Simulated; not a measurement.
# Be2ZnBr6: from a guess to a relaxed structure, part 4 of 4

Where does this trial cell of Be2ZnBr6 go when cell and atoms are let free?

DFT PBE, scalar-relativistic, plane waves, PAW. The steps go on from the part before.

### Step 5. Changed: mp_grid.grid [4, 4, 4], xc rpbe, ecutwfc left out

input.yaml reads:

```yaml
crystal:
  lattice:
    - [0.0, 4.9027862766, 4.9027862766]
    - [4.9027862766, 0.0, 4.9027862766]
    - [4.9027862766, 4.9027862766, 0.0]
  atoms:
    - { symbol: Be, position: [0.75, 0.75, 0.75] }
    - { symbol: Be, position: [0.25, 0.25, 0.25] }
    - { symbol: Zn, position: [0.0, 0.0, 0.0] }
    - { symbol: Br, position: [0.7453019234, 0.2546980766, 0.7453019234] }
    - { symbol: Br, position: [0.2546980766, 0.2546980766, 0.7453019234] }
    - { symbol: Br, position: [0.7453019234, 0.7453019234, 0.2546980766] }
    - { symbol: Br, position: [0.2546980766, 0.7453019234, 0.2546980766] }
    - { symbol: Br, position: [0.2546980766, 0.7453019234, 0.7453019234] }
    - { symbol: Br, position: [0.7453019234, 0.2546980766, 0.2546980766] }
kpoints:
  mp_grid: { grid: [4, 4, 4] }
hamiltonian:
  xc: rpbe
scf:
  occupations: { method: gaussian, width: 0.1 }
output:
  forces: true
  eigenvalues: true
  stress: true
```

Run with:

```console
> dft run input.yaml --threads 1 --pin off --max-ram 2048MiB --backend cpu --events-out ev --progress --plain --runs-dir out
```

Log, cut to the lines that bear on the results:

```text
Warning: RAYON_NUM_THREADS=1 ignored (pool sized by the plan → 1); use --threads N
[...]
Pseudopotentials: kind: paw
Pseudopotential: Be, paw, valence charge 2, recommended cutoff 420 eV (normal), Be.paw
Pseudopotential: Zn, paw, valence charge 12, recommended cutoff 420 eV (normal), Zn.paw
Pseudopotential: Br, paw, valence charge 7, recommended cutoff 420 eV (normal), Br.paw
Functional definition: RPBE
[...]
Crystal: 9 atoms, lattice volume = 235.700 Å³
[...]
  atom   5  Br    -0.00000000     0.00000000     0.04407803
  atom   6  Br    -0.00000000     0.00000000    -0.04407803
  atom   7  Br    -0.00000000     0.04407803    -0.00000000
  atom   8  Br    -0.04407803    -0.00000000    -0.00000000
[...]
--- Stress (GPa, compression-positive) ---
        1.643787      -0.000000      -0.000000
       -0.000000       1.643787       0.000000
       -0.000000      -0.000000       1.643787
  P = ⅓ Tr σ = 1.6438 GPa (16.438 kbar)
--- Band table (eV; the first three rows and the last of 8) ---
[...]
```

Run time: 6.1 s. Hardware: 1 thread of Arm Neoverse V1, shared host; peak memory 0.45 GiB.

```tsv
run	ending	energy change	pressure (GPa)	gap (eV)	force (eV/Å)	cycles	time
step 4	converged	-	0.0	0.00	0.00	-	80 s
variant	converged	not comparable	1.6	0.00	0.04	8	6.1 s
```

After a change of functional the difference of the totals has no physical meaning; the pressure goes from 0.0 to 1.6 GPa and the largest force goes from 0.00 to 0.04 eV/Å. The k-point mesh changed too.

### Step 6. What came out

What follows sums up all 4 parts. Changes of volume or cell count from the first structure of part 1.

| quantity | value |
| --- | --- |
| symmetry at the end (tolerance 0.05 Å) | space group Fm-3m (No. 225) |
| conventional cell | a = 9.806 Å, b = 9.806 Å, c = 9.806 Å, α = 90.00°, β = 90.00°, γ = 90.00° |
| volume | 26.19 Å³/atom |
| energy over the elements | +0.45 eV/atom |
| gap on the mesh | none (metal) |

**Reading.** The space group Fm-3m (No. 225) is kept, and the volume per atom grows by 5.2 % from the first guess. With a positive formation energy it can't be a ground state. No finished test with a distortion of lower symmetry is shown, so the end may be a saddle point. The final runs have no spin polarisation, so no magnetic state was tried and one may lie lower.
